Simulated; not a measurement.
Predict the output of the script below (unnamed code's Python interface).

Script `srmg3.py`:
```python
"""SCF run for SrMg3."""

from pathlib import Path

import dft as az


def main() -> None:
    srmg3 = (
        az.Lattice.from_parameters(3.568682, 3.568682, 10.942393, alpha=90.0, beta=90.0, gamma=120.0)
        .atom("Sr", (2 / 3, 1 / 3, 0.5))
        .atom("Mg", (2 / 3, 1 / 3, 0.0))
        .atom("Mg", (0.0, 0.0, 0.22818))
        .atom("Mg", (0.0, 0.0, 0.77182))
    )

    # functional, basis and sampling
    base = (
        srmg3.calculation()
        .functional(az.Functional.PBE)
        .pseudopotentials("paw")
        .kpoints(8, 8, 3)
        .occupations("Fermi-Dirac", width=0.05)
        .bader_charges()
        .populations()
    )
    result = base.run()
    data = result.report

    for key in ("converged", "n_iterations", "n_electrons", "n_kpoints", "n_pw", "n_symmetry_ops", "free_energy_ev", "fermi_energy_ev"):
        print(f"{key:18s} {data[key]}")

    charges = result.bader_charges()
    for atom in charges.atoms:
        print(f"Bader charge {atom.symbol:2s} {atom.partial_charge_e:+.3f} e")

    print(base.to_yaml())

    used = data["setup"]
    print("cutoffs (eV):", used["ecut_ev"], used["ecutrho_ev"], " FFT grid:", used["fft_dense"])
    print("cell volume {:.3f} A^3, {} symmetry operations".format(used["cell_volume_ang3"], used["n_sym_ops"]))

    print("energy terms (eV)")
    for term, value in data["components"].items():
        if abs(value) > 1e-9:
            print(f"  {term:26s} {value:16.5f}")

    files = Path(result.write_results("tables"))
    print((files / "populations.tsv").read_text())


if __name__ == "__main__":
    main()
```

```console
$ python srmg3.py
DeckWarning: basis.ecutwfc = 420 eV, auto-derived from the records' recommended cutoffs: set by Sr (normal level)
converged          True
n_iterations       7
n_electrons        40.0
n_kpoints          20
n_pw               2311
n_symmetry_ops     12
free_energy_ev     -9315.022584957285
fermi_energy_ev    5.389600948066418
Bader charge Sr +0.637 e
Bader charge Mg -0.119 e
Bader charge Mg -0.259 e
Bader charge Mg -0.259 e
crystal:
  lattice:
    a: 3.568682
    b: 3.568682
    c: 10.942393
    alpha: 90.0
    beta: 90.0
    gamma: 120.0
  atoms:
    - { symbol: Sr, position: [0.6666666666666666, 0.3333333333333333, 0.5] }
    - { symbol: Mg, position: [0.6666666666666666, 0.3333333333333333, 0.0] }
    - { symbol: Mg, position: [0.0, 0.0, 0.22818] }
    - { symbol: Mg, position: [0.0, 0.0, 0.77182] }
kpoints:
  mp_grid:
    grid: [8, 8, 3]
hamiltonian:
  xc: pbe
  pseudopotentials:
    kind: paw
scf:
  occupations:
    method: fermi_dirac
    width: 0.05
output:
  populations: true
  bader: true

cutoffs (eV): 420.0 1680.0  FFT grid: [24, 24, 75]
cell volume 120.686 A^3, 12 symmetry operations
energy terms (eV)
  e_band                          -1209.97189
  e_kinetic                         467.25808
  e_local                         -5838.65631
  e_nonlocal                        490.38186
  e_hartree                        2034.10246
  e_xc                             -256.32959
  e_vxc                            -269.09838
  e_paw                           -3573.52127
  e_vpaw                           -128.05957
  e_augmentation_tail                -0.00001
  e_ewald                         -2638.23642
  e_smearing                         -0.02140
# site	symbol	l	j	q
# orbitals = lowdin
# n_electrons = 40.000000
# spilling = 0.051057
0	Sr	0_4S	-	1.986277
0	Sr	0_5S	-	1.368347
0	Sr	1_4P	-	5.990990
1	Mg	0_2S	-	1.999599
1	Mg	0_3S	-	1.535295
1	Mg	1_2P	-	5.999984
2	Mg	0_2S	-	1.999460
2	Mg	0_3S	-	1.539172
2	Mg	1_2P	-	5.999984
3	Mg	0_2S	-	1.999460
3	Mg	0_3S	-	1.539172
3	Mg	1_2P	-	5.999984
```
(Warnings from the package without file and line.)

What to keep in mind:
- Total energies depend on the potentials; only differences at equal settings carry meaning. A total without «per atom» is that of the cell as typed.
- The energy terms are those on the plane-wave grid, with the one-centre PAW part apart; e_band, e_vxc and e_vpaw aren't summands of the total.
- An absolute Fermi energy rests on an arbitrary zero of the periodic potential and has no direct meaning.
- The structure comes from a database of computed cells and needn't be a stable or known phase.
- Levels are Kohn-Sham eigenvalues on this mesh, without spin-orbit coupling.
- Cost: about 14 core-seconds.

(Lines on the test bed's own set-up are left out of the output.)
